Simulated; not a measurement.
## Molecular dynamics of CuH₁₂C₆N₂O₈

Input:

```yaml
accuracy: low
crystal:
  lattice:
    - [4.916808, 0.0, 0.0]
    - [1.734635, 6.446286, 0.0]
    - [0.222465, 0.355363, 8.873485]
  atoms:
    - { symbol: Cu, position: [-0.03885361, 0.01967314, -0.00051583] }
    - { symbol: H, position: [0.52746606, 0.84014929, 0.23104433] }
    - { symbol: H, position: [0.46026, 0.06670025, 0.776877] }
    - { symbol: H, position: [0.8529726, 0.08413683, 0.50316335] }
    - { symbol: H, position: [0.29375313, 0.76469681, 0.45657827] }
    - { symbol: H, position: [0.6610083, 0.37644954, 0.46686547] }
    - { symbol: H, position: [0.1528368, 0.52507868, 0.55113073] }
    - { symbol: H, position: [1.08672894, 0.28384708, 0.52354406] }
    - { symbol: H, position: [-0.09885712, 0.82830897, 0.49973481] }
    - { symbol: H, position: [0.64384832, 0.7159507, 0.08164696] }
    - { symbol: H, position: [0.40913669, 0.23534806, 0.92056305] }
    - { symbol: H, position: [0.29140181, 0.5635344, 0.17063385] }
    - { symbol: H, position: [0.58847983, 0.38233469, 0.84032183] }
    - { symbol: C, position: [0.91249709, 0.22674713, 0.29120416] }
    - { symbol: C, position: [0.09424912, 0.78418417, 0.70231492] }
    - { symbol: C, position: [0.87998469, 0.24923366, 0.45797931] }
    - { symbol: C, position: [0.14544893, 0.71464852, 0.54929963] }
    - { symbol: C, position: [0.04826839, 0.34233208, 0.17854068] }
    - { symbol: C, position: [0.90574792, 0.68171219, 0.81549033] }
    - { symbol: "N", position: [0.83966169, 0.08041104, 0.21628086] }
    - { symbol: "N", position: [0.19177611, 0.90413783, 0.77712323] }
    - { symbol: O, position: [0.7275019, 0.94737634, 0.28025814] }
    - { symbol: O, position: [0.37589989, 0.01425948, 0.70482989] }
    - { symbol: O, position: [0.16488045, 0.49340614, 0.22555818] }
    - { symbol: O, position: [0.87272756, 0.5015761, 0.7746189] }
    - { symbol: O, position: [0.09758299, 0.2704096, 0.05171489] }
    - { symbol: O, position: [0.82500362, 0.78381973, 0.93223675] }
    - { symbol: O, position: [0.48950217, 0.72682469, 0.16479412] }
    - { symbol: O, position: [0.59231382, 0.21958316, 0.87630203] }
basis:
  ecutwfc: 420.0
kpoints:
  mp_grid: { grid: [2, 2, 1] }
hamiltonian:
  xc: pbesol
scf:
  occupations: { method: fermi_dirac, width: 0.05 }
  lower_state_search: "off"
md:
  timestep: 0.5
  n_steps: 110
  ensemble: nvt_nose_hoover
  temperature: 910.0
  initial_velocities: maxwell_boltzmann
  seed: 878462
  nose_hoover: { tau: 50.0, chain_length: 3 }
```

Command:

```bash
$ dft run input.yaml --threads 1 --pin off --max-ram 3072MiB --backend cpu --events-out ev --progress --plain --runs-dir out
```

It goes on from the last frame of an earlier run, with new velocities.

Output, in part (one step line in 2):

```
md step     0: t =     0.00 fs  T =   910.0 K  F+E_penalty+E_count = -13491.99685130 eV  E_kin = 3.293545 eV  conserved = -13488.70330652 eV  (22 SCF iters)
md step     2: t =     1.00 fs  T =   867.0 K  F+E_penalty+E_count = -13491.84077402 eV  E_kin = 3.137911 eV  conserved = -13488.70289321 eV  (17 SCF iters)
md step     4: t =     2.00 fs  T =   942.0 K  F+E_penalty+E_count = -13492.11391155 eV  E_kin = 3.409400 eV  conserved = -13488.70466365 eV  (16 SCF iters)
md step     6: t =     3.00 fs  T =  1084.7 K  F+E_penalty+E_count = -13492.63733183 eV  E_kin = 3.925874 eV  conserved = -13488.71161864 eV  (6 SCF iters)
md step     8: t =     4.00 fs  T =  1184.3 K  F+E_penalty+E_count = -13493.00496689 eV  E_kin = 4.286206 eV  conserved = -13488.71830981 eV  (8 SCF iters)
md step    10: t =     5.00 fs  T =  1161.3 K  F+E_penalty+E_count = -13492.91813769 eV  E_kin = 4.203013 eV  conserved = -13488.71306432 eV  (13 SCF iters)
md step    12: t =     6.00 fs  T =  1113.5 K  F+E_penalty+E_count = -13492.74008096 eV  E_kin = 4.030028 eV  conserved = -13488.70554788 eV  (9 SCF iters)
md step    14: t =     7.00 fs  T =  1158.0 K  F+E_penalty+E_count = -13492.91312040 eV  E_kin = 4.191251 eV  conserved = -13488.71414388 eV  (10 SCF iters)
md step    16: t =     8.00 fs  T =  1220.4 K  F+E_penalty+E_count = -13493.14397853 eV  E_kin = 4.416954 eV  conserved = -13488.71495091 eV  (7 SCF iters)
md step    18: t =     9.00 fs  T =  1257.9 K  F+E_penalty+E_count = -13493.29102091 eV  E_kin = 4.552783 eV  conserved = -13488.72039675 eV  (8 SCF iters)
md step    20: t =    10.00 fs  T =  1167.2 K  F+E_penalty+E_count = -13492.97233083 eV  E_kin = 4.224487 eV  conserved = -13488.72298842 eV  (17 SCF iters)
md step    22: t =    11.00 fs  T =   912.9 K  F+E_penalty+E_count = -13492.04045965 eV  E_kin = 3.303998 eV  conserved = -13488.70481193 eV  (10 SCF iters)
md step    24: t =    12.00 fs  T =   738.7 K  F+E_penalty+E_count = -13491.40544244 eV  E_kin = 2.673732 eV  conserved = -13488.69470722 eV  (8 SCF iters)
md step    26: t =    13.00 fs  T =   800.5 K  F+E_penalty+E_count = -13491.63934127 eV  E_kin = 2.897371 eV  conserved = -13488.70033270 eV  (8 SCF iters)
md step    28: t =    14.00 fs  T =  1018.4 K  F+E_penalty+E_count = -13492.44279830 eV  E_kin = 3.685862 eV  conserved = -13488.70998917 eV  (8 SCF iters)
md step    30: t =    15.00 fs  T =  1221.5 K  F+E_penalty+E_count = -13493.19581403 eV  E_kin = 4.420819 eV  conserved = -13488.72100269 eV  (16 SCF iters)
md step    32: t =    16.00 fs  T =  1236.8 K  F+E_penalty+E_count = -13493.26516840 eV  E_kin = 4.476407 eV  conserved = -13488.72578852 eV  (7 SCF iters)
md step    34: t =    17.00 fs  T =  1038.9 K  F+E_penalty+E_count = -13492.54066729 eV  E_kin = 3.760176 eV  conserved = -13488.70810460 eV  (8 SCF iters)
md step    36: t =    18.00 fs  T =   924.2 K  F+E_penalty+E_count = -13492.11894839 eV  E_kin = 3.344976 eV  conserved = -13488.69318227 eV  (8 SCF iters)
md step    38: t =    19.00 fs  T =  1080.3 K  F+E_penalty+E_count = -13492.71790844 eV  E_kin = 3.909889 eV  conserved = -13488.71837633 eV  (8 SCF iters)
md step    40: t =    20.00 fs  T =  1171.8 K  F+E_penalty+E_count = -13493.06984496 eV  E_kin = 4.240982 eV  conserved = -13488.72836616 eV  (15 SCF iters)
md step    42: t =    21.00 fs  T =  1014.5 K  F+E_penalty+E_count = -13492.49632228 eV  E_kin = 3.671871 eV  conserved = -13488.71255737 eV  (7 SCF iters)
md step    44: t =    22.00 fs  T =   812.6 K  F+E_penalty+E_count = -13491.76310944 eV  E_kin = 2.940924 eV  conserved = -13488.70055251 eV  (5 SCF iters)
md step    46: t =    23.00 fs  T =   753.4 K  F+E_penalty+E_count = -13491.55721618 eV  E_kin = 2.726722 eV  conserved = -13488.70071323 eV  (6 SCF iters)
md step    48: t =    24.00 fs  T =   852.3 K  F+E_penalty+E_count = -13491.92445429 eV  E_kin = 3.084792 eV  conserved = -13488.70180331 eV  (7 SCF iters)
md step    50: t =    25.00 fs  T =  1076.4 K  F+E_penalty+E_count = -13492.75065838 eV  E_kin = 3.895620 eV  conserved = -13488.70747399 eV  (16 SCF iters)
md step    52: t =    26.00 fs  T =  1318.8 K  F+E_penalty+E_count = -13493.65664145 eV  E_kin = 4.773286 eV  conserved = -13488.72284191 eV  (8 SCF iters)
md step    54: t =    27.00 fs  T =  1355.7 K  F+E_penalty+E_count = -13493.81987770 eV  E_kin = 4.906790 eV  conserved = -13488.73614946 eV  (7 SCF iters)
md step    56: t =    28.00 fs  T =  1101.3 K  F+E_penalty+E_count = -13492.88545508 eV  E_kin = 3.985829 eV  conserved = -13488.70595950 eV  (12 SCF iters)
md step    58: t =    29.00 fs  T =  1017.2 K  F+E_penalty+E_count = -13492.59023828 eV  E_kin = 3.681484 eV  conserved = -13488.70029045 eV  (9 SCF iters)
md step    60: t =    30.00 fs  T =  1210.3 K  F+E_penalty+E_count = -13493.32945352 eV  E_kin = 4.380399 eV  conserved = -13488.72402512 eV  (17 SCF iters)
md step    62: t =    31.00 fs  T =  1298.3 K  F+E_penalty+E_count = -13493.67401689 eV  E_kin = 4.698870 eV  conserved = -13488.72983555 eV  (9 SCF iters)
md step    64: t =    32.00 fs  T =  1140.1 K  F+E_penalty+E_count = -13493.11010447 eV  E_kin = 4.126184 eV  conserved = -13488.71728908 eV  (10 SCF iters)
md step    66: t =    33.00 fs  T =   910.8 K  F+E_penalty+E_count = -13492.28275895 eV  E_kin = 3.296465 eV  conserved = -13488.70112256 eV  (9 SCF iters)
md step    68: t =    34.00 fs  T =   823.6 K  F+E_penalty+E_count = -13491.98810170 eV  E_kin = 2.980903 eV  conserved = -13488.70620883 eV  (10 SCF iters)
md step    70: t =    35.00 fs  T =   834.7 K  F+E_penalty+E_count = -13492.04255299 eV  E_kin = 3.020871 eV  conserved = -13488.70554692 eV  (16 SCF iters)
md step    72: t =    36.00 fs  T =   916.5 K  F+E_penalty+E_count = -13492.35674066 eV  E_kin = 3.317023 eV  conserved = -13488.70760639 eV  (7 SCF iters)
md step    74: t =    37.00 fs  T =  1022.3 K  F+E_penalty+E_count = -13492.76478991 eV  E_kin = 3.700147 eV  conserved = -13488.71452229 eV  (9 SCF iters)
md step    76: t =    38.00 fs  T =  1064.7 K  F+E_penalty+E_count = -13492.93711844 eV  E_kin = 3.853474 eV  conserved = -13488.71352795 eV  (8 SCF iters)
md step    78: t =    39.00 fs  T =  1073.0 K  F+E_penalty+E_count = -13492.98351903 eV  E_kin = 3.883603 eV  conserved = -13488.70872925 eV  (7 SCF iters)
md step    80: t =    40.00 fs  T =  1109.3 K  F+E_penalty+E_count = -13493.14436348 eV  E_kin = 4.014820 eV  conserved = -13488.71602275 eV  (16 SCF iters)
md step    82: t =    41.00 fs  T =  1098.4 K  F+E_penalty+E_count = -13493.12554480 eV  E_kin = 3.975565 eV  conserved = -13488.71286981 eV  (9 SCF iters)
md step    84: t =    42.00 fs  T =  1070.9 K  F+E_penalty+E_count = -13493.04385159 eV  E_kin = 3.875862 eV  conserved = -13488.70698765 eV  (6 SCF iters)
md step    86: t =    43.00 fs  T =  1088.4 K  F+E_penalty+E_count = -13493.13847697 eV  E_kin = 3.939276 eV  conserved = -13488.71358419 eV  (7 SCF iters)
md step    88: t =    44.00 fs  T =  1069.5 K  F+E_penalty+E_count = -13493.09778936 eV  E_kin = 3.870992 eV  conserved = -13488.71562236 eV  (6 SCF iters)
md step    90: t =    45.00 fs  T =   980.5 K  F+E_penalty+E_count = -13492.79653526 eV  E_kin = 3.548869 eV  conserved = -13488.71154234 eV  (14 SCF iters)
md step    92: t =    46.00 fs  T =   892.9 K  F+E_penalty+E_count = -13492.49744163 eV  E_kin = 3.231522 eV  conserved = -13488.70674710 eV  (5 SCF iters)
md step    94: t =    47.00 fs  T =   882.9 K  F+E_penalty+E_count = -13492.48578767 eV  E_kin = 3.195342 eV  conserved = -13488.70933195 eV  (9 SCF iters)
md step    96: t =    48.00 fs  T =   946.7 K  F+E_penalty+E_count = -13492.73650762 eV  E_kin = 3.426292 eV  conserved = -13488.70637935 eV  (5 SCF iters)
md step    98: t =    49.00 fs  T =  1101.8 K  F+E_penalty+E_count = -13493.33040162 eV  E_kin = 3.987704 eV  conserved = -13488.71307799 eV  (9 SCF iters)
md step   100: t =    50.00 fs  T =  1244.9 K  F+E_penalty+E_count = -13493.88810250 eV  E_kin = 4.505598 eV  conserved = -13488.72212458 eV  (16 SCF iters)
md step   102: t =    51.00 fs  T =  1238.8 K  F+E_penalty+E_count = -13493.89867117 eV  E_kin = 4.483406 eV  conserved = -13488.72079763 eV  (7 SCF iters)
md step   104: t =    52.00 fs  T =  1104.6 K  F+E_penalty+E_count = -13493.43820695 eV  E_kin = 3.998015 eV  conserved = -13488.71237168 eV  (8 SCF iters)
md step   106: t =    53.00 fs  T =   985.0 K  F+E_penalty+E_count = -13493.02774705 eV  E_kin = 3.564909 eV  conserved = -13488.70479592 eV  (7 SCF iters)
md step   108: t =    54.00 fs  T =   988.3 K  F+E_penalty+E_count = -13493.07386437 eV  E_kin = 3.577005 eV  conserved = -13488.70994245 eV  (9 SCF iters)
md step   110: t =    55.00 fs  T =  1047.4 K  F+E_penalty+E_count = -13493.32421339 eV  E_kin = 3.790945 eV  conserved = -13488.71599339 eV  (15 SCF iters)
```

The run went to its last step. The conserved energy stayed within 1.1 meV per atom of its start (net change -0.44 meV per atom), so there is no drift, though single steps change it by up to 22 meV in the whole system, a sign of fast motions only just resolved. The mean temperature of the second half is 15 % above the set value. A run of 0.055 ps of so small a system gives no equilibrium averages. Limits of this set-up: coarse k mesh, odd electron count without spin, low accuracy level.

Mean squared displacements from the first frame to the last, about the centre of mass: Cu 0.04 Å², H 1.49 Å², C 0.11 Å², N 0.05 Å², O 0.13 Å².

Last frame:

```xyz
29
Lattice="4.9168 0.0000 0.0000 1.7346 6.4463 0.0000 0.2225 0.3554 8.8735" Properties=species:S:1:pos:R:3
Cu 0.017 0.065 -0.069
H 3.571 4.738 2.110
H 2.695 0.746 6.962
H 5.887 1.389 4.192
H 1.996 5.571 4.737
H 4.177 1.572 4.391
H 3.272 4.674 5.453
H 5.130 3.066 3.552
H 1.674 3.760 5.023
H 4.069 4.693 0.561
H 2.742 2.290 8.303
H 1.917 3.951 1.418
H 4.284 2.594 7.927
C 4.994 1.434 2.324
C 1.979 5.239 6.617
C 4.980 1.914 3.717
C 2.245 4.652 5.294
C 0.892 2.287 1.416
C 5.763 4.654 7.412
N 4.305 0.410 1.890
N 2.682 6.170 7.156
O 5.309 6.217 2.736
O 2.099 0.153 6.297
O 1.282 3.398 1.915
O 5.290 3.720 6.981
O 1.033 1.889 0.178
O 5.532 5.305 8.515
O 3.146 4.781 1.172
O 3.453 1.959 7.617
```

Time of the run: 9.9 min on 1 thread of Intel(R) Xeon(R) Platinum 8259CL CPU @ 2.50GHz (Skylake/Cascade Lake) (shared host), peak memory 0.67 GiB.
